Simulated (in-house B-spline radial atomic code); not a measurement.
# Ds¹⁰⁸⁺: RPA and G0W0 on different mean-field starts

Question: which mean-field start gives which removal energy for Ds¹⁰⁸⁺, before and after G0W0?

Method: RPA, second order, AC-SOSEX and G0W0 (contour deformation) on a scalar-relativistic mean field, all electrons; no spin-orbit coupling, Breit or QED terms, no two-electron picture change. Code: an in-house B-spline radial atomic code, version 1.

## Step 1: Starting point

```
element               : darmstadtium (Z = 110)
charge                : +108
electrons             : 2
configuration         : 1s2
next ion, run as well : 1s1
Hamiltonian           : scalar-relativistic (spin-free one-electron X2C), finite nucleus
starts                : Hartree-Fock, PBE, BLYP, HSE06
```

The outer shells:

Ds108+
```
1s [↑↓]
```

## Step 2: Run with the Hartree-Fock start

The run's settings:

```ini
Z = 110
electrons = 2.0
configuration = 1s2
hamiltonian = x2c
method = hf
lmax = 9
rms_radius = 6.0522139476378785
spin_polarised = False
box_radius = 1.19
intervals = 57
```

Command:

```
$ python run_gw.py task.json out
```

The settings of every run stand in task.json; they run in order.

The program writes no log. Results of the run, from its result record (rounded, main fields):

```text
status: converged
energies [hartree]:
  mean_field: -14947.41918
  exx_total: -14947.41918
  exchange: -111.1880916
  rpa: -0.31535441
  rpa_summed: -0.31509477
  direct_second_order: -0.31693679
  second_order_exchange: 0.15846827
  sosex: 0.15767878
rpa_by_multipole [hartree]: [-0.18212, -0.105668, -0.0170162, -0.00547148, -0.00237269, -0.00119399, -0.000622448, -0.000345837, -0.000188419, -9.61087e-05]
polarisability [bohr^3: independent particles, RPA]: [2.48185e-08, 2.47224e-08]
gap [hartree]: 5494.578
levels [hartree]:
  - {"name": "1s", "occ": 1, "e": -7418.116, "sx": -111.1881, "vxc": -111.1881, "sc": 0.1236974, "z": 0.9999277, "qp": -7417.992, "tail": -0.0002729367}
  - {"name": "2s", "occ": 0, "e": -1923.537, "sx": -7.383153, "vxc": -7.383153, "sc": -0.040968, "z": 0.9999927, "qp": -1923.578, "tail": -3.221214e-05}
ion_energies [hartree]:
  mean_field: -7529.528875
  exx_total: -7529.528875
  exchange: -56.0455158
  rpa: -0.079540421
  rpa_summed: -0.079475802
  direct_second_order: -0.079739871
  second_order_exchange: 0.079739801
  sosex: 0.079541217
```

Wall time 0.7 s (1 thread, shared host).

In the record, exx_total is the Hartree-Fock functional on the start's orbitals, rpa_summed the RPA energy up to lmax and rpa the same with the tail beyond it, gap the smallest same-spin excitation energy of the start. For a level, e is the start's value, sx and sc the exchange and correlation self-energies, vxc the start's own term, z the quasi-particle weight, and qp = e + sx − vxc + sc + tail. Deeper levels of weight under 0.85 meet poles of the self-energy and are not shown.

Highest level 1s: -201857.2 eV in the start, -201853.8 eV after G0W0, weight 1.00.

The largest part of the RPA energy comes from multipole 0 (58 % of the sum).

## Step 3: Run with the PBE start

Changes to the settings of step 2:

```diff
@@ -4,3 +4,3 @@
 hamiltonian = x2c
-method = hf
+method = pbe,pbe
 lmax = 9
```

Main fields:

```text
status: converged
energies [hartree]:
  mean_field: -14954.56727
  exx_total: -14947.38536
  exchange: -111.2373436
  rpa: -0.31822823
  rpa_summed: -0.31796889
  direct_second_order: -0.3198448
  second_order_exchange: 0.1599223
  sosex: 0.15911568
rpa_by_multipole [hartree]: [-0.184407, -0.106209, -0.0170538, -0.00547808, -0.00237423, -0.00119419, -0.000622208, -0.00034558, -0.000188227, -9.59986e-05]
polarisability [bohr^3: independent particles, RPA]: [2.50577e-08, 2.496e-08]
gap [hartree]: 5449.356
levels [hartree]:
  - {"name": "1s", "occ": 1, "e": -7381.345, "sx": -111.2373, "vxc": -74.50883, "sc": 0.1291285, "z": 0.9999254, "qp": -7417.945, "tail": -0.000272686}
  - {"name": "2s", "occ": 0, "e": -1931.989, "sx": -7.493853, "vxc": -15.99024, "sc": -0.0419969, "z": 0.9999924, "qp": -1923.535, "tail": -3.255866e-05}
ion_energies [hartree]:
  mean_field: -7533.115097
  exx_total: -7529.511821
  exchange: -56.07062853
  rpa: -0.080267026
  rpa_summed: -0.080202482
  direct_second_order: -0.08047079
  second_order_exchange: 0.080470728
  sosex: 0.080267814
```

Wall time 0.8 s (1 thread, shared host).

G0W0 moves 1s down by 996 eV, to -201852.6 eV.

## Step 4: Run with the BLYP start

Changes to the settings of step 3:

```diff
@@ -4,3 +4,3 @@
 hamiltonian = x2c
-method = pbe,pbe
+method = b88,lyp
 lmax = 9
```

Main fields:

```text
status: converged
energies [hartree]:
  mean_field: -14955.80534
  exx_total: -14947.38503
  exchange: -111.2459322
  rpa: -0.31823419
  rpa_summed: -0.31797484
  direct_second_order: -0.3198506
  second_order_exchange: 0.1599252
  sosex: 0.15911867
rpa_by_multipole [hartree]: [-0.184402, -0.106218, -0.0170553, -0.00547856, -0.00237444, -0.0011943, -0.000622258, -0.000345605, -0.000188238, -9.60021e-05]
polarisability [bohr^3: independent particles, RPA]: [2.50485e-08, 2.49508e-08]
gap [hartree]: 5440.723
levels [hartree]:
  - {"name": "1s", "occ": 1, "e": -7381.815, "sx": -111.2459, "vxc": -74.99165, "sc": 0.1290322, "z": 0.9999254, "qp": -7417.941, "tail": -0.0002727179}
  - {"name": "2s", "occ": 0, "e": -1941.092, "sx": -7.323409, "vxc": -25.36642, "sc": -0.04100722, "z": 0.9999926, "qp": -1923.091, "tail": -3.179511e-05}
ion_energies [hartree]:
  mean_field: -7533.724339
  exx_total: -7529.511689
  exchange: -56.07495447
  rpa: -0.080268396
  rpa_summed: -0.080203849
  direct_second_order: -0.080472138
  second_order_exchange: 0.080472077
  sosex: 0.080269185
```

It took 0.7 s on 1 thread, shared host.

G0W0 moves 1s down by 983 eV, to -201852.5 eV.

## Step 5: Run with the HSE06 start

Changes to the settings of step 4:

```diff
@@ -4,3 +4,3 @@
 hamiltonian = x2c
-method = b88,lyp
+method = hse06
 lmax = 9
```

Main fields:

```text
status: converged
energies [hartree]:
  mean_field: -14953.08078
  exx_total: -14947.40024
  exchange: -111.2274211
  rpa: -0.31751041
  rpa_summed: -0.31725099
  direct_second_order: -0.31911836
  second_order_exchange: 0.15955907
  sosex: 0.15875677
rpa_by_multipole [hartree]: [-0.183834, -0.106076, -0.0170447, -0.00547654, -0.0023739, -0.00119416, -0.000622273, -0.000345645, -0.000188275, -9.60263e-05]
polarisability [bohr^3: independent particles, RPA]: [2.49953e-08, 2.4898e-08]
gap [hartree]: 5460.892
levels [hartree]:
  - {"name": "1s", "occ": 1, "e": -7390.797, "sx": -111.2274, "vxc": -83.93759, "sc": 0.1277279, "z": 0.999926, "qp": -7417.959, "tail": -0.0002727488}
  - {"name": "2s", "occ": 0, "e": -1929.904, "sx": -7.46599, "vxc": -13.8587, "sc": -0.04173722, "z": 0.9999925, "qp": -1923.553, "tail": -3.246996e-05}
ion_energies [hartree]:
  mean_field: -7532.366838
  exx_total: -7529.519321
  exchange: -56.06556083
  rpa: -0.080085583
  rpa_summed: -0.080021019
  direct_second_order: -0.080288259
  second_order_exchange: 0.080288195
  sosex: 0.080086373
```

It took 0.8 s on 1 thread, shared host.

The 1s level moves from -201113.8 to -201852.9 eV (weight 1.00).

## Step 6: All runs in one table

| start | level | mean field (eV) | G0W0 (eV) | weight | RPA (hartree) | RPA+SOSEX (hartree) | α, direct RPA (bohr³) | time | miss (eV) |
| --- | --- | --- | --- | --- | --- | --- | --- | --- | --- |
| Hartree-Fock | 1s | -201857.2 | -201853.8 | 1.000 | -0.31535 | -0.15768 | 2.472e-08 | 0.7 s | +742 |
| PBE | 1s | -200856.6 | -201852.6 | 1.000 | -0.31823 | -0.15911 | 2.496e-08 | 0.8 s | +741 |
| BLYP | 1s | -200869.4 | -201852.5 | 1.000 | -0.31823 | -0.15912 | 2.495e-08 | 0.7 s | +740 |
| HSE06 | 1s | -201113.8 | -201852.9 | 1.000 | -0.31751 | -0.15875 | 2.490e-08 | 0.8 s | +741 |

The miss is the G0W0 removal energy (the level with its sign changed) less the tabulated theoretical ionisation energy, 201112 eV. Times are single runs on a shared host.

Removal energy from total energies of the two species (eV):

| start | mean field | HF functional | RPA | RPA+SOSEX | second order |
| --- | --- | --- | --- | --- | --- |
| Hartree-Fock | 201851.1 | 201851.1 | 201857.5 | 201855.4 | 201855.4 |
| PBE | 201948.0 | 201850.6 | 201857.1 | 201855.0 | 201855.0 |
| BLYP | 201965.1 | 201850.6 | 201857.1 | 201854.9 | 201855.0 |
| HSE06 | 201927.9 | 201850.8 | 201857.3 | 201855.1 | 201855.2 |

## Step 7: Results

| quantity | value |
| --- | --- |
| highest level, mean field (range over the runs) | -201857.2 to -200856.6 eV |
| highest level, G0W0 (range over the runs) | -201853.8 to -201852.5 eV |
| RPA correlation energy | -0.3182 to -0.3154 hartree |
| RPA+SOSEX | -0.1591 to -0.1577 hartree |
| tabulated theoretical ionisation energy (1s shell) | 201112 eV (NIST Atomic Spectra Database, ionization energies) |
| G0W0 removal energy less that value | +740 to +742 eV |

In words: Across the starts the mean-field level varies by 1001 eV and the G0W0 level by 1.4 eV (0.14 % as much). Starts without exact exchange bind the level too weakly, through self-interaction, and G0W0 pulls it down by 983 to 996 eV. The RPA energy is largest in size on BLYP and smallest on Hartree-Fock, 0.90 % apart; over the runs it loosely follows the gap of the start, as smaller excitation energies give more correlation. All runs miss the tabulated theoretical ionisation energy, 201112 eV, by about +741 eV (+0.37 %), far more than they differ among themselves. QED terms are left out, and with more than one electron Breit and picture-change terms too; in so highly charged an ion they are of the size of the miss. Read as a removal energy, the bare PBE level is off by -255 eV (-0.13 %) and the nearest bare level, HSE06's, by +1.82 eV, nearer than G0W0, but by cancellation: self-interaction lowers its value while this Hamiltonian leaves the G0W0 value too high. As differences of total energies the mean miss over the starts is 811 eV for mean field, 745 eV for RPA, 743 eV for RPA+SOSEX.
